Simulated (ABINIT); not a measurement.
The system is TePb2S.

```
CELL_PARAMETERS angstrom
2.22198 1.28286 7.25989
-2.22198 1.28286 7.25989
0.00000 -2.56572 7.25989
ATOMIC_POSITIONS crystal
Pb 0.25829 0.25829 0.25829
Pb 0.74171 0.74171 0.74171
Te 0.50000 0.50000 0.50000
S 0.00000 0.00000 0.00000
```

The cell comes from a database or a generator and needn't be the stable form of this composition.

```yaml
Program: ABINIT 10.8.3 (patched build)
Task: single point
Functional: PBE
Potentials_or_basis: JTH PAW PBE v2.0
Cutoff: 599 eV
k_mesh: 7 × 7 × 7
Occupations: fermi-dirac, width 0.05 eV
Spin: no spin polarisation
```

On this cell: pressure 0.0 GPa; largest force 0.026 eV/Å; band gap on the k mesh 0.74 eV, direct.

The same run follows on a disturbed copy (atoms moved at random, drawn with an rms of 0.05 Å):

```
Pb Te S
1.0
     2.22198    1.28286    7.25989
    -2.22198    1.28286    7.25989
     0.00000   -2.56572    7.25989
Pb Te S
2 1 1
Direct
  0.25477 0.28110 0.24008
  0.74612 0.75062 0.72604
  0.50777 0.50992 0.48438
  0.00236 0.00126 0.99287
```

Problem. What does the disturbed cell give?

Solution. The energy moves by +1.3 meV/atom; pressure 0.0 GPa; largest force 0.141 eV/Å; band gap on the k mesh 0.76 eV, direct.

Forces on the atoms (eV/Å):
```
Pb   0.058 -0.010 -0.049
Pb  -0.046  0.019  0.071
Te  -0.002 -0.073 -0.120
S   -0.010  0.063  0.099
```

Caveats: spin-orbit coupling is left out, which as a rule narrows the gap of such compounds by several tenths of an eV; an odd mesh through Γ misses points on the zone boundary, where band edges often lie.

Of two timed runs behind this (PBE single point; inputs of 4 atoms), the shorter took 7.3 min of wall time and the longer 30 min, on one thread of Arm Neoverse V2. Launch command: `abinit run.abi > log 2>&1`. The hosts were shared with other jobs, which can slow a run.
